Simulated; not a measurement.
# Al3Ni5: energy landscapes

This session takes Al3Ni5 and sets out to open the crystal across a (1 -1 0) plane and slide the crystal rigidly across a (1 -1 0) plane.

Computed with an electronic-structure code (DFT PBEsol, scalar-relativistic, plane waves, PAW, unless a step's input says otherwise).

2 further runs of the same task are left out: 2 set aside as unsound or not needed.

## (1) The structure to begin with

The structure is orthorhombic, space group Cmmm (No. 65). Conventional cell: a = 6.587 Å, b = 7.384 Å, c = 3.720 Å, α = 90.00°, β = 90.00°, γ = 90.00°. Around Al (site symmetry mmm) lie 8 Ni at 2.37 to 2.47 Å. Around Al (site symmetry m2m) lie 10 Ni at 2.44 to 2.54 Å and 2 Al at 2.78 Å. Around Ni (site symmetry mmm) lie 4 Al at 2.47 Å and 8 Ni at 2.47 to 2.60 Å. Around Ni (site symmetry 2/m) lie 6 Al at 2.47 to 2.49 Å and 6 Ni at 2.47 to 2.63 Å. Ni (site symmetry 2mm) is surrounded by 6 Al at 2.37 to 2.54 Å and 6 Ni at 2.60 to 2.63 Å.

Coordinates:

```
CELL_PARAMETERS angstrom
-3.29333 -3.69194 0.00000
0.00000 0.00000 -3.72035
6.58666 -7.38388 0.00000
ATOMIC_POSITIONS crystal
Al 0.50000 0.00000 0.25000
Al 0.50000 0.00000 0.75000
Al 0.77969 0.50000 0.38984
Al 0.77969 0.50000 0.88984
Al 0.22031 0.50000 0.11016
Al 0.22031 0.50000 0.61016
Ni 0.00000 0.00000 0.00000
Ni 0.00000 0.00000 0.50000
Ni 0.50000 0.00000 0.00000
Ni 0.50000 0.00000 0.50000
Ni 0.00000 0.00000 0.25000
Ni 0.00000 0.00000 0.75000
Ni 0.72376 0.50000 0.13812
Ni 0.72376 0.50000 0.63812
Ni 0.27624 0.50000 0.36188
Ni 0.27624 0.50000 0.86188
```

It goes back to an entry of the Materials Project, which need not be the stable form.

It is built from the cell relaxed beforehand with the same method (11.31 Å³/atom).

## (2) Zero of the scan

Contents of input.yaml:

```yaml
crystal:
  lattice:
    - [-3.293332276, -3.6919375971, 0.0]
    - [0.0, 0.0, -3.7203545651]
    - [6.586664552, -7.3838751942, 0.0]
  atoms:
    - { symbol: Al, position: [0.5, 0.0, 0.25] }
    - { symbol: Al, position: [0.5, 0.0, 0.75] }
    - { symbol: Al, position: [0.7796888787, 0.5, 0.3898444393] }
    - { symbol: Al, position: [0.7796888787, 0.5, 0.8898444393] }
    - { symbol: Al, position: [0.2203111213, 0.5, 0.1101555607] }
    - { symbol: Al, position: [0.2203111213, 0.5, 0.6101555607] }
    - { symbol: Ni, position: [0.0, 1.0, 0.0] }
    - { symbol: Ni, position: [0.0, 1.0, 0.5] }
    - { symbol: Ni, position: [0.5, 0.0, 0.0] }
    - { symbol: Ni, position: [0.5, 0.0, 0.5] }
    - { symbol: Ni, position: [1.0, 0.0, 0.25] }
    - { symbol: Ni, position: [1.0, 0.0, 0.75] }
    - { symbol: Ni, position: [0.7237626934, 0.5, 0.1381186533] }
    - { symbol: Ni, position: [0.7237626934, 0.5, 0.6381186533] }
    - { symbol: Ni, position: [0.2762373066, 0.5, 0.3618813467] }
    - { symbol: Ni, position: [0.2762373066, 0.5, 0.8618813467] }
basis:
  ecutwfc: 420
kpoints:
  mp_grid: { grid: [8, 10, 4] }
hamiltonian:
  xc: pbesol
scf:
  occupations: { method: gaussian, width: 0.15 }
output:
  forces: true
  stress: true
  eigenvalues: true
```

Started as:

```bash
$ dft run input.yaml --threads 2 --pin off --max-ram 5120MiB --backend cpu --events-out ev --progress --plain --runs-dir out
```

What it wrote, cut to the lines that bear on the results:

```text
Warning: RAYON_NUM_THREADS=2 ignored (pool sized by the plan → 2); use --threads N
[...]
Pseudopotentials: kind: paw
Pseudopotential: Al, paw, valence charge 3, recommended cutoff 420 eV (normal), Al.paw
Pseudopotential: Ni, paw, valence charge 18, recommended cutoff 420 eV (normal), Ni.paw
Functional definition: PBEsol
[...]
Crystal: 16 atoms, lattice volume = 180.940 Å³
Basis set: ecut = 420 eV, 3557 PW (Γ), exchange–correlation on 72×50×144 points (8 copies of the dense FFT grid, shifted against one another)
Bands: 119, of which v1, the nominal top of the filled ones, is band 99 counted from 1 (98 counted from 0)
Symmetry: 8 space group operations
Space group: Cmmm (ITA 65), of the structure as read, at distance tolerance 5.7e-5 Å
k-points: 108 of 320
[...]
SCF iter   1: F=—  HF=-61206.382022 eV  |F-HF|=—  |Δ(HF+E_count)|=         —  Δρ=2.48e-2  dr2=6.73e-1  ethr=1.77e-3  ⟨swp⟩=5.4  Hψ=47563  notcnv=0  defer=112
[...]
SCF iter   8: F=-61206.283388 eV  HF=-61206.283388 eV  |F-HF|=9.69e-9  |Δ(HF+E_count)|=   3.45e-8  Δρ=2.94e-6  dr2=1.40e-8  ethr=5.05e-11  ⟨swp⟩=9.6  Hψ=62540  notcnv=0
[...]
SCF converged after 8 iterations
Free energy (F): -61206.283388 eV
[...]
E sigma→0 (E₀):  -61206.240562 eV
Entropy (-TS):   -0.085652 eV (-5.353 meV/atom)
Fermi energy:    15.318362 eV
[...]
--- Forces (eV/Å), atoms counted from 1 ---
  atom   1  Al     0.00000000     0.00000000     0.00000000
  atom   2  Al     0.00000000     0.00000000     0.00000000
  atom   3  Al     0.00000030     0.00321044    -0.00000000
  atom   4  Al     0.00000030     0.00321044    -0.00000000
  atom   5  Al    -0.00000030    -0.00321044     0.00000000
  atom   6  Al    -0.00000030    -0.00321044     0.00000000
  atom   7  Ni     0.00000000     0.00000000     0.00000000
  atom   8  Ni    -0.00000000     0.00000000     0.00000000
[...]
--- Stress (GPa, compression-positive) ---
       -0.068285       0.000001       0.000000
        0.000002       0.099115       0.000000
        0.000000       0.000000       0.053505
  P = ⅓ Tr σ = 0.0281 GPa (0.281 kbar)
--- Band table (eV; the first three rows and the last of 108) ---
[...]
```

Run time: 77 s. Hardware: 2 threads of Intel Xeon Platinum 8259CL at 2.50GHz (Skylake/Cascade Lake), shared host; peak memory 1.7 GiB.

The cell is repeated 2 times, 16 atoms in all. Reference values: F = -61206.2834 eV; pressure 0.03 GPa; largest force 0.003 eV/Å; gap on the mesh none (metal).

## (3) The scan: pulling the crystal apart

The cut lies on the cell's a–b face, a (1 -1 0) plane of area 18.41 Å², between layers 1.10 Å apart (Al, Ni below, Al, Ni above); the cell is 9.8 Å thick. Vector c is lengthened by d along the normal with the atoms' Cartesian places fixed: one unrelaxed cut per cell.

## (4) d = 1.00 Å

Contents of input.yaml:

```yaml
crystal:
  lattice:
    - [-3.293332276, -3.6919375971, 0.0]
    - [0.0, 0.0, -3.7203545651]
    - [7.332907465, -8.0495489242, 0.0]
  atoms:
    - { symbol: Al, position: [0.5198314452, 0.0, 0.8568841539] }
    - { symbol: Al, position: [0.5093280581, 0.0, 0.4030500594] }
    - { symbol: Al, position: [0.7814512302, 0.5, 0.0761483138] }
    - { symbol: Al, position: [0.7919546173, 0.5, 0.5299824083] }
    - { symbol: Al, position: [0.2372048859, 0.5, 0.7299518049] }
    - { symbol: Al, position: [0.2267014988, 0.5, 0.2761177104] }
    - { symbol: Ni, position: [0.0145797516, 1.0, 0.6299671066] }
    - { symbol: Ni, position: [0.0040763645, 1.0, 0.1761330121] }
    - { symbol: Ni, position: [0.5145797516, 0.0, 0.6299671066] }
    - { symbol: Ni, position: [0.5040763645, 0.0, 0.1761330121] }
    - { symbol: Ni, position: [1.0198314452, 0.0, 0.8568841539] }
    - { symbol: Ni, position: [1.0093280581, 0.0, 0.4030500594] }
    - { symbol: Ni, position: [0.7412438724, 0.5, 0.7553330145] }
    - { symbol: Ni, position: [0.7307404853, 0.5, 0.30149892] }
    - { symbol: Ni, position: [0.2774122438, 0.5, 0.0507671042] }
    - { symbol: Ni, position: [0.2879156309, 0.5, 0.5046011987] }
basis:
  ecutwfc: 420
kpoints:
  mp_grid: { grid: [8, 10, 4] }
hamiltonian:
  xc: pbesol
scf:
  occupations: { method: gaussian, width: 0.15 }
output:
  forces: true
  stress: true
  eigenvalues: true
```

Started as:

```bash
$ dft run input.yaml --threads 2 --pin off --max-ram 5120MiB --backend cpu --events-out ev --progress --plain --runs-dir out
```

What it wrote, cut to the lines that bear on the results:

```text
Warning: RAYON_NUM_THREADS=2 ignored (pool sized by the plan → 2); use --threads N
[...]
[... 4 set-up lines as earlier in the session ...]
[...]
Crystal: 16 atoms, lattice volume = 199.346 Å³
Basis set: ecut = 420 eV, 3901 PW (Γ), exchange–correlation on 72×50×150 points (8 copies of the dense FFT grid, shifted against one another)
Bands: 119, of which v1, the nominal top of the filled ones, is band 99 counted from 1 (98 counted from 0)
Symmetry: 2 space group operations
Space group: Pm (ITA 6), of the structure as read, at distance tolerance 5.8e-5 Å
k-points: 108 of 320 (time reversal used)
[...]
SCF converged after 9 iterations
Free energy (F): -61203.561556 eV
[...]
E sigma→0 (E₀):  -61203.518556 eV
Entropy (-TS):   -0.086001 eV (-5.375 meV/atom)
Fermi energy:    13.510951 eV
[...]
--- Forces (eV/Å), atoms counted from 1 ---
  atom   1  Al     1.19136390    -0.85329825     0.00000000
  atom   2  Al    -0.08141552     0.06893970     0.00000000
  atom   3  Al    -0.61693451     0.73998474     0.00000000
  atom   4  Al     0.06993933    -0.00412244     0.00000000
  atom   5  Al     0.32330462    -0.30075237     0.00000000
  atom   6  Al    -0.23243189     0.15398488     0.00000000
  atom   7  Ni     0.05685270    -0.11677211     0.00000000
  atom   8  Ni    -0.29570179     0.40218732     0.00000000
[...]
--- Stress (GPa, compression-positive) ---
       -6.272960       2.618063       0.000000
        2.618062      -5.827099      -0.000000
        0.000000      -0.000000      -6.113421
  P = ⅓ Tr σ = -6.0712 GPa (-60.712 kbar)
--- Band table (eV; the first three rows and the last of 108) ---
[...]
```

Wall time 2.2 min (2 threads of Intel Xeon Platinum 8259CL at 2.50GHz (Skylake/Cascade Lake), shared host); peak memory 1.8 GiB.

## (5) d = 3.00 Å

Contents of input.yaml:

```yaml
crystal:
  lattice:
    - [-3.293332276, -3.6919375971, 0.0]
    - [0.0, 0.0, -3.7203545651]
    - [8.825393291, -9.3808963842, 0.0]
  atoms:
    - { symbol: Al, position: [0.550220446, 0.0, 0.7233143131] }
    - { symbol: Al, position: [0.5236220423, 0.0, 0.3402232093] }
    - { symbol: Al, position: [0.784151795, 0.5, 0.0642784267] }
    - { symbol: Al, position: [0.8107501987, 0.5, 0.4473695305] }
    - { symbol: Al, position: [0.2630922896, 0.5, 0.6161679919] }
    - { symbol: Al, position: [0.2364938859, 0.5, 0.2330768881] }
    - { symbol: Ni, position: [0.0369212442, 1.0, 0.5317687612] }
    - { symbol: Ni, position: [0.0103228405, 1.0, 0.1486776574] }
    - { symbol: Ni, position: [0.5369212442, 0.0, 0.5317687612] }
    - { symbol: Ni, position: [0.5103228405, 0.0, 0.1486776574] }
    - { symbol: Ni, position: [1.050220446, 0.0, 0.7233143131] }
    - { symbol: Ni, position: [1.0236220423, 0.0, 0.3402232093] }
    - { symbol: Ni, position: [0.768031409, 0.5, 0.6375928159] }
    - { symbol: Ni, position: [0.7414330053, 0.5, 0.2545017121] }
    - { symbol: Ni, position: [0.2792126757, 0.5, 0.0428536027] }
    - { symbol: Ni, position: [0.3058110794, 0.5, 0.4259447065] }
basis:
  ecutwfc: 420
kpoints:
  mp_grid: { grid: [8, 10, 4] }
hamiltonian:
  xc: pbesol
scf:
  occupations: { method: gaussian, width: 0.15 }
output:
  forces: true
  stress: true
  eigenvalues: true
```

Started as:

```bash
$ dft run input.yaml --threads 2 --pin off --max-ram 5120MiB --backend cpu --events-out ev --progress --plain --runs-dir out
```

What it wrote, cut to the lines that bear on the results:

```text
Warning: RAYON_NUM_THREADS=2 ignored (pool sized by the plan → 2); use --threads N
[...]
[... 4 set-up lines as earlier in the session ...]
[...]
Crystal: 16 atoms, lattice volume = 236.158 Å³
Basis set: ecut = 420 eV, 4621 PW (Γ), exchange–correlation on 72×50×180 points (8 copies of the dense FFT grid, shifted against one another)
Bands: 119, of which v1, the nominal top of the filled ones, is band 99 counted from 1 (98 counted from 0)
[... 1 set-up line as earlier in the session ...]
Space group: Pm (ITA 6), of the structure as read, at distance tolerance 6.2e-5 Å
k-points: 108 of 320 (time reversal used)
[...]
SCF converged after 11 iterations
Free energy (F): -61200.801573 eV
[...]
E sigma→0 (E₀):  -61200.759570 eV
Entropy (-TS):   -0.084005 eV (-5.250 meV/atom)
Fermi energy:    10.643079 eV
[...]
--- Forces (eV/Å), atoms counted from 1 ---
  atom   1  Al     0.29510581    -0.31393221     0.00000000
  atom   2  Al    -0.11013621     0.09458713     0.00000000
  atom   3  Al     0.05814867     0.22499195     0.00000000
  atom   4  Al     0.09336121    -0.02027697     0.00000000
  atom   5  Al     0.40592173    -0.37910099     0.00000000
  atom   6  Al    -0.33963457     0.24428581     0.00000000
  atom   7  Ni    -0.05031285    -0.08408464     0.00000000
  atom   8  Ni    -0.25649676     0.44196407     0.00000000
[...]
--- Stress (GPa, compression-positive) ---
       -4.027202      -0.271698       0.000000
       -0.271697      -3.879249       0.000000
        0.000000       0.000000      -5.060237
  P = ⅓ Tr σ = -4.3222 GPa (-43.222 kbar)
--- Band table (eV; the first three rows and the last of 108) ---
[...]
```

Wall time 3 min (2 threads of Intel Xeon Platinum 8259CL at 2.50GHz (Skylake/Cascade Lake), shared host); peak memory 2.1 GiB.

## (6) d = 0.50 Å

Contents of input.yaml:

```yaml
crystal:
  lattice:
    - [-3.293332276, -3.6919375971, 0.0]
    - [0.0, 0.0, -3.7203545651]
    - [6.9597860085, -7.7167120592, 0.0]
  atoms:
    - { symbol: Al, position: [0.510395647, 0.0, 0.8983576482] }
    - { symbol: Al, position: [0.5048897697, 0.0, 0.4225578239] }
    - { symbol: Al, position: [0.7806127037, 0.5, 0.0798339189] }
    - { symbol: Al, position: [0.786118581, 0.5, 0.5556337432] }
    - { symbol: Al, position: [0.2291668357, 0.5, 0.7652817289] }
    - { symbol: Al, position: [0.2236609583, 0.5, 0.2894819046] }
    - { symbol: Ni, position: [0.0076427084, 1.0, 0.660457736] }
    - { symbol: Ni, position: [0.002136831, 1.0, 0.1846579118] }
    - { symbol: Ni, position: [0.5076427084, 0.0, 0.660457736] }
    - { symbol: Ni, position: [0.502136831, 0.0, 0.1846579118] }
    - { symbol: Ni, position: [1.010395647, 0.0, 0.8983576482] }
    - { symbol: Ni, position: [1.0048897697, 0.0, 0.4225578239] }
    - { symbol: Ni, position: [0.7329263305, 0.5, 0.791891398] }
    - { symbol: Ni, position: [0.7274204531, 0.5, 0.3160915737] }
    - { symbol: Ni, position: [0.2768532089, 0.5, 0.0532242499] }
    - { symbol: Ni, position: [0.2823590862, 0.5, 0.5290240741] }
basis:
  ecutwfc: 420
kpoints:
  mp_grid: { grid: [8, 10, 4] }
hamiltonian:
  xc: pbesol
scf:
  occupations: { method: gaussian, width: 0.15 }
output:
  forces: true
  stress: true
  eigenvalues: true
```

Started as:

```bash
$ dft run input.yaml --threads 2 --pin off --max-ram 5120MiB --backend cpu --events-out ev --progress --plain --runs-dir out
```

What it wrote, cut to the lines that bear on the results:

```text
Warning: RAYON_NUM_THREADS=2 ignored (pool sized by the plan → 2); use --threads N
[...]
[... 4 set-up lines as earlier in the session ...]
[...]
Crystal: 16 atoms, lattice volume = 190.143 Å³
Basis set: ecut = 420 eV, 3729 PW (Γ), exchange–correlation on 72×50×144 points (8 copies of the dense FFT grid, shifted against one another)
Bands: 119, of which v1, the nominal top of the filled ones, is band 99 counted from 1 (98 counted from 0)
[... 2 set-up lines as earlier in the session ...]
k-points: 108 of 320 (time reversal used)
[...]
SCF converged after 9 iterations
Free energy (F): -61205.182071 eV
[...]
E sigma→0 (E₀):  -61205.139358 eV
Entropy (-TS):   -0.085428 eV (-5.339 meV/atom)
Fermi energy:    14.393149 eV
[...]
--- Forces (eV/Å), atoms counted from 1 ---
  atom   1  Al     1.11004200    -0.77486731    -0.00000000
  atom   2  Al    -0.05805917     0.05623034     0.00000000
  atom   3  Al    -0.68268414     0.71208421     0.00000000
  atom   4  Al     0.05072685    -0.01038887    -0.00000000
  atom   5  Al     0.29442313    -0.29489872    -0.00000000
  atom   6  Al    -0.15434235     0.09535593     0.00000000
  atom   7  Ni     0.06333378    -0.08307096    -0.00000000
  atom   8  Ni    -0.36643620     0.43399771     0.00000000
[...]
--- Stress (GPa, compression-positive) ---
       -5.369742       2.968750       0.000000
        2.968749      -5.197380      -0.000000
        0.000000      -0.000000      -4.762132
  P = ⅓ Tr σ = -5.1098 GPa (-51.098 kbar)
--- Band table (eV; the first three rows and the last of 108) ---
[...]
```

It took 2.3 min on 2 threads of Intel Xeon Platinum 8259CL at 2.50GHz (Skylake/Cascade Lake), shared host; peak memory 1.8 GiB.

## (7) Results of the scan

All points in order; energies are free energies above the reference cell:

```tsv
d (Å)	energy (J/m²)	traction (GPa)
0.00	0.00	0.0
0.50	0.96	28.6
1.00	2.37	25.7
3.00	4.77	3.0
```

## (8) Next: sliding across a plane

The cut lies on the cell's a–b face, a (1 -1 0) plane of area 18.41 Å², between layers 1.10 Å apart (Al, Ni below, Al, Ni above); the cell is 9.8 Å thick. Vector c is tilted by f times 1·a − 1·b (length 6.190 Å) with the atoms' Cartesian places fixed: one unrelaxed fault per cell.

## (9) Point f = 0.200

Contents of input.yaml:

```yaml
crystal:
  lattice:
    - [-3.293332276, -3.6919375971, 0.0]
    - [0.0, 0.0, -3.7203545651]
    - [5.9279980968, -8.1222627136, 0.744070913]
  atoms:
    - { symbol: Al, position: [0.31119, 0.18881, 0.94405] }
    - { symbol: Al, position: [0.41119, 0.08881, 0.44405] }
    - { symbol: Al, position: [0.7629099908, 0.5167788879, 0.0838944393] }
    - { symbol: Al, position: [0.6629099908, 0.6167788879, 0.5838944393] }
    - { symbol: Al, position: [0.0594700092, 0.6608411121, 0.8042055607] }
    - { symbol: Al, position: [0.1594700092, 0.5608411121, 0.3042055607] }
    - { symbol: Ni, position: [-0.13881, 1.13881, 0.69405] }
    - { symbol: Ni, position: [-0.03881, 1.03881, 0.19405] }
    - { symbol: Ni, position: [0.36119, 0.13881, 0.69405] }
    - { symbol: Ni, position: [0.46119, 0.03881, 0.19405] }
    - { symbol: Ni, position: [0.81119, 0.18881, 0.94405] }
    - { symbol: Ni, position: [0.91119, 0.08881, 0.44405] }
    - { symbol: Ni, position: [0.5573289627, 0.6664337307, 0.8321686533] }
    - { symbol: Ni, position: [0.6573289627, 0.5664337307, 0.3321686533] }
    - { symbol: Ni, position: [0.2650510373, 0.5111862693, 0.0559313467] }
    - { symbol: Ni, position: [0.1650510373, 0.6111862693, 0.5559313467] }
basis:
  ecutwfc: 420
kpoints:
  mp_grid: { grid: [8, 10, 4] }
hamiltonian:
  xc: pbesol
scf:
  occupations: { method: gaussian, width: 0.15 }
output:
  forces: true
  stress: true
  eigenvalues: true
```

Started as:

```bash
$ dft run input.yaml --threads 2 --pin off --max-ram 5120MiB --backend cpu --events-out ev --progress --plain --runs-dir out
```

What it wrote, cut to the lines that bear on the results:

```text
Warning: RAYON_NUM_THREADS=2 ignored (pool sized by the plan → 2); use --threads N
[...]
[... 4 set-up lines as earlier in the session ...]
[...]
Crystal: 16 atoms, lattice volume = 180.940 Å³
Basis set: ecut = 420 eV, 3549 PW (Γ), exchange–correlation on 72×50×144 points (8 copies of the dense FFT grid, shifted against one another)
Bands: 119, of which v1, the nominal top of the filled ones, is band 99 counted from 1 (98 counted from 0)
Symmetry: 1 space group operations
Space group: P1 (ITA 1), of the structure as read, at distance tolerance 5.7e-5 Å
k-points: 164 of 320 (time reversal used)
[...]
SCF converged after 10 iterations
Free energy (F): -61197.910528 eV
[...]
E sigma→0 (E₀):  -61197.870911 eV
Entropy (-TS):   -0.079235 eV (-4.952 meV/atom)
Fermi energy:    15.221739 eV
[...]
--- Forces (eV/Å), atoms counted from 1 ---
  atom   1  Al   -10.44385608     9.27359651    15.96733812
  atom   2  Al    -0.07032813     0.10675996     0.00245249
  atom   3  Al     5.71699238    -4.92350593    -7.03753235
  atom   4  Al     0.08429965    -0.03278404     0.00322659
  atom   5  Al    -0.12839088    -0.25873129     0.18794915
  atom   6  Al     0.03733404    -0.11742452    -0.03846813
  atom   7  Ni    -0.15748884    -0.03845360     0.11084378
  atom   8  Ni    -0.10622886     0.48717687    -0.24229663
[...]
--- Stress (GPa, compression-positive) ---
       12.342934     -10.879792     -18.725640
      -10.879792       8.446067      16.807898
      -18.725638      16.807897      20.606635
  P = ⅓ Tr σ = 13.7985 GPa (137.985 kbar)
--- Band table (eV; the first three rows and the last of 164) ---
[...]
```

It took 3.8 min on 2 threads of Intel Xeon Platinum 8259CL at 2.50GHz (Skylake/Cascade Lake), shared host; peak memory 2.4 GiB.

(Part 1 of 2 ends here.)
